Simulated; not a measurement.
# BGeH (singlet): B2PLYP, RKS PBE0, RPA-PBE over a scan of the angle Ge1–B2–H3, cc-pVTZ

How well do these functionals follow the top wave-function level for BGeH (singlet) over a scan of the angle Ge1–B2–H3?

The runs use an electronic-structure code, Gaussian basis; cc-pVTZ, all electrons in the functionals, frozen cores in the correlation of double hybrids and RPA.

The runs, in order: B2PLYP, RKS PBE0, RPA-PBE, at 66.6°; 84.1°; 105.0°; 120.4°; 140.1°; 156.6°; 180.0°.

19 further runs of the same task are left out: 13 that didn't finish, 6 set aside as unsound or not needed.

### Step 1. The system

The geometry derives from a PBE0/def2-TZVP stationary point (not a proven minimum). One angle is set to the value named; bond lengths are kept. No spin-orbit coupling is included. The filled d shell of Ge may be among the frozen orbitals whatever the setting's name suggests; the logs give the count.

3 atoms, charge 0, spin multiplicity 1.

Atoms are counted from 1 here; the program's logs count them from 0.

Bond lengths: Ge1–B2 1.963 Å, B2–H3 1.188 Å. Angles: Ge1–B2–H3 180.0°.

No dispersion term is added.

The geometry shown and the zero of energy belong to the point 180.0°. The yardstick, UCCSD(T), and other wave-function levels (R restricted, U unrestricted, valence and pair active spaces) come from earlier runs.

### Step 2. B2PLYP, 66.6°

in.yaml

```yaml
crystal:
  periodic: [false, false, false]
  atoms:
    - {symbol: Ge, position_ang: [0.217723, 0.000000, 0.158583]}
    - {symbol: B, position_ang: [-1.422808, 0.000000, -0.919045]}
    - {symbol: H, position_ang: [-0.429995, 0.000000, -1.571201]}
basis:
  gaussian: {orbitals: cc-pVTZ}
magnetization: {spin_polarized: true, initial_magnetization: 0}
hamiltonian: {xc: {name: B2PLYP}}
correlation: {electrons: outside_noble_gas}
```

Command:

```
$ dft run in.yaml --threads 1 --pin off --events-out ev --progress --plain --max-ram 2393MiB
```

Log:

```text
Functional definition: B2PLYP
  name "B2PLYP"
  cite "Grimme, J. Chem. Phys. 124, 034108 (2006) doi:10.1063/1.2148954"
  cite "Becke, Phys. Rev. A 38, 3098 (1988) doi:10.1103/PhysRevA.38.3098"
  cite "Lee, Yang & Parr, Phys. Rev. B 37, 785 (1988) doi:10.1103/PhysRevB.37.785"
  parameter a = 0.53
  parameter c = 0.27
  exchange = (1 - a)*b88_x + a*exact_x
  correlation = (1 - c)*lyp_c + c*(mp2_os + mp2_ss)
542 factors; integrals over basis functions are off by at most 1.0e-3 eV
mean field evaluation 1: about -57191.0474 eV, gradient 1.6e1 eV
mean field evaluation 2: about -57191.1161 eV, gradient 1.6e1 eV
mean field evaluation 4: about -57192.8798 eV, gradient 3.2e0 eV
mean field evaluation 8: about -57192.9706 eV, gradient 8.5e-2 eV
mean field evaluation 16: about -57192.9708 eV, gradient 2.2e-4 eV
mean field evaluation 32: about -57193.6822 eV, gradient 2.9e-3 eV
mean field evaluation 64: about -57193.1216 eV, gradient 5.6e-1 eV
mean field evaluation 96: about -57193.9274 eV, gradient 3.2e-4 eV
mean field -57193.92741351 eV, -2101.8380650103 hartree, gradient 1.7e-6 eV, S^2 1.027756; 6 other end points of the search recorded, 0 dependent functions left out
15 core orbitals not correlated: weight in the atoms' cores, before any rotation towards them, 0.999 or more for the frozen orbitals, at most 0.001 for the correlated occupied ones
reference -57193.92752958 eV, -2101.8380692757 hartree; 4, 4 occupied and 68, 68 virtual orbitals, 542 factors
second order -5.51830981 eV of doubles, -0.00000000 eV of singles
Total energy: -57195.41747323 eV, -2101.8928236948 hartree
```

Run time: 19 s. Hardware: 1 thread of Intel Xeon Platinum 8259CL at 2.50GHz, shared host.

From the report: ⟨S²⟩ of the determinant 1.028 (pure singlet: 0.00). The determinant is far from a pure spin state, so its energy mixes those of several spin states (harmless only where they are near-degenerate, as at dissociation).

### Step 3. B2PLYP, 84.1°

in.yaml

```yaml
crystal:
  periodic: [false, false, false]
  atoms:
    - {symbol: Ge, position_ang: [0.193433, 0.000000, 0.193463]}
    - {symbol: B, position_ang: [-1.264073, 0.000000, -1.121186]}
    - {symbol: H, position_ang: [-0.382023, 0.000000, -1.916782]}
basis:
  gaussian: {orbitals: cc-pVTZ}
magnetization: {spin_polarized: true, initial_magnetization: 0}
hamiltonian: {xc: {name: B2PLYP}}
correlation: {electrons: outside_noble_gas}
```

Same command.

Log (excerpt; [...] marks lines left out):

```text
Functional definition: B2PLYP
  name "B2PLYP"
  cite "Grimme, J. Chem. Phys. 124, 034108 (2006) doi:10.1063/1.2148954"
  cite "Becke, Phys. Rev. A 38, 3098 (1988) doi:10.1103/PhysRevA.38.3098"
  cite "Lee, Yang & Parr, Phys. Rev. B 37, 785 (1988) doi:10.1103/PhysRevB.37.785"
[...]
541 factors; integrals over basis functions are off by at most 1.2e-3 eV
[...]
mean field -57194.19484456 eV, -2101.8478929198 hartree, gradient 1.1e-6 eV, S^2 1.055651; 6 other end points of the search recorded, 0 dependent functions left out
15 core orbitals not correlated: weight in the atoms' cores, before any rotation towards them, 0.999 or more for the frozen orbitals, at most 0.001 for the correlated occupied ones
reference -57194.19495966 eV, -2101.8478971499 hartree; 4, 4 occupied and 68, 68 virtual orbitals, 541 factors
second order -5.27974605 eV of doubles, -0.00000000 eV of singles
Total energy: -57195.62049110 eV, -2101.9002844639 hartree
```

Run time: 24 s. Hardware: 1 thread of Intel Xeon Platinum 8259CL at 2.50GHz, shared host.

From the report: ⟨S²⟩ of the determinant 1.056 (pure singlet: 0.00). The determinant is far from a pure spin state, so its energy mixes those of several spin states (harmless only where they are near-degenerate, as at dissociation).

### Step 4. B2PLYP, 105.0°

in.yaml

```yaml
crystal:
  periodic: [false, false, false]
  atoms:
    - {symbol: Ge, position_ang: [0.158579, 0.000000, 0.229157]}
    - {symbol: B, position_ang: [-1.036304, 0.000000, -1.328045]}
    - {symbol: H, position_ang: [-0.313188, 0.000000, -2.270429]}
basis:
  gaussian: {orbitals: cc-pVTZ}
magnetization: {spin_polarized: true, initial_magnetization: 0}
hamiltonian: {xc: {name: B2PLYP}}
correlation: {electrons: outside_noble_gas}
```

The command is unchanged.

Log (excerpt; [...] marks lines left out):

```text
Functional definition: B2PLYP
  name "B2PLYP"
  cite "Grimme, J. Chem. Phys. 124, 034108 (2006) doi:10.1063/1.2148954"
  cite "Becke, Phys. Rev. A 38, 3098 (1988) doi:10.1103/PhysRevA.38.3098"
  cite "Lee, Yang & Parr, Phys. Rev. B 37, 785 (1988) doi:10.1103/PhysRevB.37.785"
[...]
541 factors; integrals over basis functions are off by at most 1.2e-3 eV
[...]
mean field -57194.50613722 eV, -2101.8593327140 hartree, gradient 1.7e-6 eV, S^2 1.073941; 8 other end points of the search recorded, 0 dependent functions left out
15 core orbitals not correlated: weight in the atoms' cores, before any rotation towards them, 0.999 or more for the frozen orbitals, at most 0.000 for the correlated occupied ones
reference -57194.50625180 eV, -2101.8593369251 hartree; 4, 4 occupied and 68, 68 virtual orbitals, 541 factors
second order -5.19753457 eV of doubles, -0.00000000 eV of singles
Total energy: -57195.90958614 eV, -2101.9109085106 hartree
```

Run time: 20 s. Hardware: 1 thread of Intel Xeon Platinum 8259CL at 2.50GHz, shared host.

From the report: ⟨S²⟩ of the determinant 1.074 (pure singlet: 0.00). The determinant is far from a pure spin state, so its energy mixes those of several spin states (harmless only where they are near-degenerate, as at dissociation).

### Step 5. B2PLYP, 120.4°

in.yaml

```yaml
crystal:
  periodic: [false, false, false]
  atoms:
    - {symbol: Ge, position_ang: [0.129459, 0.000000, 0.250650]}
    - {symbol: B, position_ang: [-0.846007, 0.000000, -1.452608]}
    - {symbol: H, position_ang: [-0.255677, 0.000000, -2.483383]}
basis:
  gaussian: {orbitals: cc-pVTZ}
magnetization: {spin_polarized: true, initial_magnetization: 0}
hamiltonian: {xc: {name: B2PLYP}}
correlation: {electrons: outside_noble_gas}
```

Same command.

Log (excerpt; [...] marks lines left out):

```text
Functional definition: B2PLYP
  name "B2PLYP"
  cite "Grimme, J. Chem. Phys. 124, 034108 (2006) doi:10.1063/1.2148954"
  cite "Becke, Phys. Rev. A 38, 3098 (1988) doi:10.1103/PhysRevA.38.3098"
  cite "Lee, Yang & Parr, Phys. Rev. B 37, 785 (1988) doi:10.1103/PhysRevB.37.785"
[...]
541 factors; integrals over basis functions are off by at most 9.8e-4 eV
[...]
mean field -57194.74563847 eV, -2101.8681342229 hartree, gradient 1.6e-6 eV, S^2 1.060424; 10 other end points of the search recorded, 0 dependent functions left out
15 core orbitals not correlated: weight in the atoms' cores, before any rotation towards them, 0.999 or more for the frozen orbitals, at most 0.000 for the correlated occupied ones
reference -57194.74575320 eV, -2101.8681384389 hartree; 4, 4 occupied and 68, 68 virtual orbitals, 541 factors
second order -5.26099985 eV of doubles, -0.00000000 eV of singles
Total energy: -57196.16622316 eV, -2101.9203397471 hartree
```

Run time: 22 s. Hardware: 1 thread of Intel Xeon Platinum 8259CL at 2.50GHz, shared host.

From the report: ⟨S²⟩ of the determinant 1.060 (pure singlet: 0.00). The determinant is far from a pure spin state, so its energy mixes those of several spin states (harmless only where they are near-degenerate, as at dissociation).

### Step 6. B2PLYP, 140.1°

in.yaml

```yaml
crystal:
  periodic: [false, false, false]
  atoms:
    - {symbol: Ge, position_ang: [0.088881, 0.000000, 0.271512]}
    - {symbol: B, position_ang: [-0.580830, 0.000000, -1.573511]}
    - {symbol: H, position_ang: [-0.175536, 0.000000, -2.690078]}
basis:
  gaussian: {orbitals: cc-pVTZ}
magnetization: {spin_polarized: true, initial_magnetization: 0}
hamiltonian: {xc: {name: B2PLYP}}
correlation: {electrons: outside_noble_gas}
```

Launched as before.

Log (excerpt; [...] marks lines left out):

```text
Functional definition: B2PLYP
  name "B2PLYP"
  cite "Grimme, J. Chem. Phys. 124, 034108 (2006) doi:10.1063/1.2148954"
  cite "Becke, Phys. Rev. A 38, 3098 (1988) doi:10.1103/PhysRevA.38.3098"
  cite "Lee, Yang & Parr, Phys. Rev. B 37, 785 (1988) doi:10.1103/PhysRevB.37.785"
[...]
540 factors; integrals over basis functions are off by at most 8.5e-4 eV
[...]
mean field -57195.01989623 eV, -2101.8782130097 hartree, gradient 7.6e-9 eV, S^2 1.029631; 7 other end points of the search recorded, 0 dependent functions left out
15 core orbitals not correlated: weight in the atoms' cores, before any rotation towards them, 0.999 or more for the frozen orbitals, at most 0.000 for the correlated occupied ones
reference -57195.02001563 eV, -2101.8782173974 hartree; 4, 4 occupied and 68, 68 virtual orbitals, 540 factors
second order -5.36045349 eV of doubles, -0.00000000 eV of singles
Total energy: -57196.46733807 eV, -2101.9314055162 hartree
```

Run time: 30 s. Hardware: 1 thread of Intel Xeon Platinum 8259CL at 2.50GHz, shared host.

From the report: ⟨S²⟩ of the determinant 1.030 (pure singlet: 0.00). The determinant is far from a pure spin state, so its energy mixes those of several spin states (harmless only where they are near-degenerate, as at dissociation).

### Step 7. B2PLYP, 156.6°

in.yaml

```yaml
crystal:
  periodic: [false, false, false]
  atoms:
    - {symbol: Ge, position_ang: [0.185062, 0.000000, 1.669075]}
    - {symbol: B, position_ang: [-0.212971, 0.000000, -0.252953]}
    - {symbol: H, position_ang: [0.027909, 0.000000, -1.416122]}
basis:
  gaussian: {orbitals: cc-pVTZ}
magnetization: {spin_polarized: true, initial_magnetization: 0}
hamiltonian: {xc: {name: B2PLYP}}
correlation: {electrons: outside_noble_gas}
```

Same command.

Log (excerpt; [...] marks lines left out):

```text
Functional definition: B2PLYP
  name "B2PLYP"
  cite "Grimme, J. Chem. Phys. 124, 034108 (2006) doi:10.1063/1.2148954"
  cite "Becke, Phys. Rev. A 38, 3098 (1988) doi:10.1103/PhysRevA.38.3098"
  cite "Lee, Yang & Parr, Phys. Rev. B 37, 785 (1988) doi:10.1103/PhysRevB.37.785"
[...]
538 factors; integrals over basis functions are off by at most 1.1e-3 eV
[...]
mean field -57195.18878272 eV, -2101.8844194737 hartree, gradient 1.4e-6 eV, S^2 1.013762; 7 other end points of the search recorded, 0 dependent functions left out
15 core orbitals not correlated: weight in the atoms' cores, before any rotation towards them, 0.999 or more for the frozen orbitals, at most 0.000 for the correlated occupied ones
reference -57195.18890274 eV, -2101.8844238843 hartree; 4, 4 occupied and 68, 68 virtual orbitals, 538 factors
second order -5.37149340 eV of doubles, -0.00000000 eV of singles
Total energy: -57196.63920596 eV, -2101.9377215446 hartree
```

Wall time 49 s (1 thread of Intel Xeon Platinum 8259CL at 2.50GHz, shared host).

From the report: ⟨S²⟩ of the determinant 1.014 (pure singlet: 0.00). The determinant is far from a pure spin state, so its energy mixes those of several spin states (harmless only where they are near-degenerate, as at dissociation).

### Step 8. B2PLYP, 180.0°

in.yaml

```yaml
crystal:
  periodic: [false, false, false]
  atoms:
    - {symbol: Ge, position_ang: [0.000000, 0.000000, 1.704490]}
    - {symbol: B, position_ang: [0.000000, 0.000000, -0.258320]}
    - {symbol: H, position_ang: [0.000000, 0.000000, -1.446169]}
basis:
  gaussian: {orbitals: cc-pVTZ}
magnetization: {spin_polarized: true, initial_magnetization: 0}
hamiltonian: {xc: {name: B2PLYP}}
correlation: {electrons: outside_noble_gas}
```

The command is unchanged.

Log (excerpt; [...] marks lines left out):

```text
Functional definition: B2PLYP
  name "B2PLYP"
  cite "Grimme, J. Chem. Phys. 124, 034108 (2006) doi:10.1063/1.2148954"
  cite "Becke, Phys. Rev. A 38, 3098 (1988) doi:10.1103/PhysRevA.38.3098"
  cite "Lee, Yang & Parr, Phys. Rev. B 37, 785 (1988) doi:10.1103/PhysRevB.37.785"
[...]
539 factors; integrals over basis functions are off by at most 1.7e-3 eV
[...]
mean field -57195.28364096 eV, -2101.8879054497 hartree, gradient 2.1e-6 eV, S^2 1.007672; 6 other end points of the search recorded, 0 dependent functions left out
15 core orbitals not correlated: weight in the atoms' cores, before any rotation towards them, 0.999 or more for the frozen orbitals, at most 0.000 for the correlated occupied ones
reference -57195.28376168 eV, -2101.8879098861 hartree; 4, 4 occupied and 68, 68 virtual orbitals, 539 factors
second order -5.35114252 eV of doubles, -0.00000000 eV of singles
Total energy: -57196.72857016 eV, -2101.9410056184 hartree
```

It took 15 s on 1 thread of Intel Xeon Platinum 8259CL at 2.50GHz, shared host.

From the report: ⟨S²⟩ of the determinant 1.008 (pure singlet: 0.00). The determinant is far from a pure spin state, so its energy mixes those of several spin states (harmless only where they are near-degenerate, as at dissociation).

### Step 9. RKS PBE0, 66.6°

in.yaml

```yaml
crystal:
  periodic: [false, false, false]
  atoms:
    - {symbol: Ge, position_ang: [0.217723, 0.000000, 0.158583]}
    - {symbol: B, position_ang: [-1.422808, 0.000000, -0.919045]}
    - {symbol: H, position_ang: [-0.429995, 0.000000, -1.571201]}
basis:
  gaussian: {orbitals: cc-pVTZ}
hamiltonian: {xc: {name: PBE0}}
```

The command is unchanged.

Log:

```text
Functional definition: PBE0
  name "PBE0"
  cite "Adamo & Barone, J. Chem. Phys. 110, 6158 (1999) doi:10.1063/1.478522"
  cite "Perdew, Burke & Ernzerhof, Phys. Rev. Lett. 77, 3865 (1996) doi:10.1103/PhysRevLett.77.3865"
  parent pbe
  parameter a = 0.25
  parameter kappa = 0.804
  parameter beta = 0.06672455060314922
  exchange = (1 - a)*pbe_x(kappa = kappa, mu = beta*pi^2/3) + a*exact_x
  correlation = pbe_c(beta = beta)
686 factors; their error is unknown
mean field evaluation 1: about -57194.7433 eV, gradient 3.3e1 eV
mean field evaluation 2: about -57175.0962 eV, gradient 7.2e1 eV
mean field evaluation 4: about -57198.2442 eV, gradient 5.8e0 eV
mean field evaluation 8: about -57198.3751 eV, gradient 1.4e-1 eV
mean field evaluation 16: about -57198.5836 eV, gradient 5.5e-5 eV
mean field evaluation 32: about -57198.5836 eV, gradient 3.4e-6 eV
mean field -57198.58356653 eV, -2102.0091754777 hartree, gradient 3.4e-6 eV, S^2 0.000000; 1 other end points of the search recorded, 0 dependent functions left out
reference -57198.58358756 eV, -2102.0091762504 hartree; 19, 19 occupied and 68, 68 virtual orbitals, 686 factors
Total energy: -57198.58358756 eV, -2102.0091762504 hartree
```

Run time: 5.5 s. Hardware: 1 thread of Intel Xeon Platinum 8259CL at 2.50GHz, shared host.

### Step 10. RKS PBE0, 84.1°

in.yaml

```yaml
crystal:
  periodic: [false, false, false]
  atoms:
    - {symbol: Ge, position_ang: [0.193433, 0.000000, 0.193463]}
    - {symbol: B, position_ang: [-1.264073, 0.000000, -1.121186]}
    - {symbol: H, position_ang: [-0.382023, 0.000000, -1.916782]}
basis:
  gaussian: {orbitals: cc-pVTZ}
hamiltonian: {xc: {name: PBE0}}
```

Same command.

Log:

```text
Functional definition: PBE0
  name "PBE0"
  cite "Adamo & Barone, J. Chem. Phys. 110, 6158 (1999) doi:10.1063/1.478522"
  cite "Perdew, Burke & Ernzerhof, Phys. Rev. Lett. 77, 3865 (1996) doi:10.1103/PhysRevLett.77.3865"
  parent pbe
  parameter a = 0.25
  parameter kappa = 0.804
  parameter beta = 0.06672455060314922
  exchange = (1 - a)*pbe_x(kappa = kappa, mu = beta*pi^2/3) + a*exact_x
  correlation = pbe_c(beta = beta)
686 factors; their error is unknown
mean field evaluation 1: about -57194.6197 eV, gradient 3.4e1 eV
mean field evaluation 2: about -57174.7774 eV, gradient 7.2e1 eV
mean field evaluation 4: about -57198.3783 eV, gradient 6.4e0 eV
mean field evaluation 8: about -57198.5385 eV, gradient 1.5e-1 eV
mean field evaluation 16: about -57198.7461 eV, gradient 2.0e-5 eV
mean field evaluation 32: about -57198.2845 eV, gradient 8.4e0 eV
mean field -57198.74609134 eV, -2102.0151481543 hartree, gradient 3.6e-6 eV, S^2 0.000000; 1 other end points of the search recorded, 0 dependent functions left out
reference -57198.74611223 eV, -2102.0151489218 hartree; 19, 19 occupied and 68, 68 virtual orbitals, 686 factors
Total energy: -57198.74611223 eV, -2102.0151489218 hartree
```

Wall time 4 s (1 thread of Intel Xeon Platinum 8259CL at 2.50GHz, shared host).

### Step 11. RKS PBE0, 105.0°

in.yaml

```yaml
crystal:
  periodic: [false, false, false]
  atoms:
    - {symbol: Ge, position_ang: [0.158579, 0.000000, 0.229157]}
    - {symbol: B, position_ang: [-1.036304, 0.000000, -1.328045]}
    - {symbol: H, position_ang: [-0.313188, 0.000000, -2.270429]}
basis:
  gaussian: {orbitals: cc-pVTZ}
hamiltonian: {xc: {name: PBE0}}
```

Same command.

Log:

```text
Functional definition: PBE0
  name "PBE0"
  cite "Adamo & Barone, J. Chem. Phys. 110, 6158 (1999) doi:10.1063/1.478522"
  cite "Perdew, Burke & Ernzerhof, Phys. Rev. Lett. 77, 3865 (1996) doi:10.1103/PhysRevLett.77.3865"
  parent pbe
  parameter a = 0.25
  parameter kappa = 0.804
  parameter beta = 0.06672455060314922
  exchange = (1 - a)*pbe_x(kappa = kappa, mu = beta*pi^2/3) + a*exact_x
  correlation = pbe_c(beta = beta)
686 factors; their error is unknown
mean field evaluation 1: about -57195.4297 eV, gradient 3.1e1 eV
mean field evaluation 2: about -57183.2303 eV, gradient 5.9e1 eV
mean field evaluation 4: about -57198.7592 eV, gradient 4.4e0 eV
mean field evaluation 8: about -57198.8321 eV, gradient 1.1e-1 eV
mean field evaluation 16: about -57199.0388 eV, gradient 6.1e-5 eV
mean field evaluation 32: about -57199.0388 eV, gradient 5.5e-6 eV
mean field -57199.03883749 eV, -2102.0259063766 hartree, gradient 5.5e-6 eV, S^2 0.000000; 1 other end points of the search recorded, 0 dependent functions left out
reference -57199.03885839 eV, -2102.0259071447 hartree; 19, 19 occupied and 68, 68 virtual orbitals, 686 factors
Total energy: -57199.03885839 eV, -2102.0259071447 hartree
```

Run time: 3.4 s. Hardware: 1 thread of Intel Xeon Platinum 8259CL at 2.50GHz, shared host.

### Step 12. RKS PBE0, 120.4°

in.yaml

```yaml
crystal:
  periodic: [false, false, false]
  atoms:
    - {symbol: Ge, position_ang: [0.129459, 0.000000, 0.250650]}
    - {symbol: B, position_ang: [-0.846007, 0.000000, -1.452608]}
    - {symbol: H, position_ang: [-0.255677, 0.000000, -2.483383]}
basis:
  gaussian: {orbitals: cc-pVTZ}
hamiltonian: {xc: {name: PBE0}}
```

The command is unchanged.

Log:

```text
Functional definition: PBE0
  name "PBE0"
  cite "Adamo & Barone, J. Chem. Phys. 110, 6158 (1999) doi:10.1063/1.478522"
  cite "Perdew, Burke & Ernzerhof, Phys. Rev. Lett. 77, 3865 (1996) doi:10.1103/PhysRevLett.77.3865"
  parent pbe
  parameter a = 0.25
  parameter kappa = 0.804
  parameter beta = 0.06672455060314922
  exchange = (1 - a)*pbe_x(kappa = kappa, mu = beta*pi^2/3) + a*exact_x
  correlation = pbe_c(beta = beta)
686 factors; their error is unknown
mean field evaluation 1: about -57196.2639 eV, gradient 2.9e1 eV
mean field evaluation 2: about -57189.2082 eV, gradient 4.7e1 eV
mean field evaluation 4: about -57199.0603 eV, gradient 2.8e0 eV
mean field evaluation 8: about -57199.2931 eV, gradient 3.7e-1 eV
mean field evaluation 16: about -57199.2933 eV, gradient 1.6e-5 eV
mean field evaluation 32: about -57199.1638 eV, gradient 4.7e0 eV
mean field -57199.29329814 eV, -2102.0352576332 hartree, gradient 2.6e-6 eV, S^2 0.000000; 1 other end points of the search recorded, 0 dependent functions left out
reference -57199.29331917 eV, -2102.0352584061 hartree; 19, 19 occupied and 68, 68 virtual orbitals, 686 factors
Total energy: -57199.29331917 eV, -2102.0352584061 hartree
```

Run time: 3.3 s. Hardware: 1 thread of Intel Xeon Platinum 8259CL at 2.50GHz, shared host.

### Step 13. RKS PBE0, 140.1°

in.yaml

```yaml
crystal:
  periodic: [false, false, false]
  atoms:
    - {symbol: Ge, position_ang: [0.088881, 0.000000, 0.271512]}
    - {symbol: B, position_ang: [-0.580830, 0.000000, -1.573511]}
    - {symbol: H, position_ang: [-0.175536, 0.000000, -2.690078]}
basis:
  gaussian: {orbitals: cc-pVTZ}
hamiltonian: {xc: {name: PBE0}}
```

Same command.

Log:

```text
Functional definition: PBE0
  name "PBE0"
  cite "Adamo & Barone, J. Chem. Phys. 110, 6158 (1999) doi:10.1063/1.478522"
  cite "Perdew, Burke & Ernzerhof, Phys. Rev. Lett. 77, 3865 (1996) doi:10.1103/PhysRevLett.77.3865"
  parent pbe
  parameter a = 0.25
  parameter kappa = 0.804
  parameter beta = 0.06672455060314922
  exchange = (1 - a)*pbe_x(kappa = kappa, mu = beta*pi^2/3) + a*exact_x
  correlation = pbe_c(beta = beta)
686 factors; their error is unknown
mean field evaluation 1: about -57197.1575 eV, gradient 2.5e1 eV
mean field evaluation 2: about -57193.1177 eV, gradient 3.8e1 eV
mean field evaluation 4: about -57199.3577 eV, gradient 1.6e0 eV
mean field evaluation 8: about -57199.5711 eV, gradient 1.0e-1 eV
mean field evaluation 16: about -57199.5712 eV, gradient 2.8e-5 eV
mean field evaluation 32: about -57199.5045 eV, gradient 3.9e0 eV
mean field -57199.57118321 eV, -2102.0454697210 hartree, gradient 2.2e-6 eV, S^2 0.000000; 1 other end points of the search recorded, 0 dependent functions left out
reference -57199.57120476 eV, -2102.0454705129 hartree; 19, 19 occupied and 68, 68 virtual orbitals, 686 factors
Total energy: -57199.57120476 eV, -2102.0454705129 hartree
```

It took 4.7 s on 1 thread of Intel Xeon Platinum 8259CL at 2.50GHz, shared host.

(Continued in part 2 of 2.)
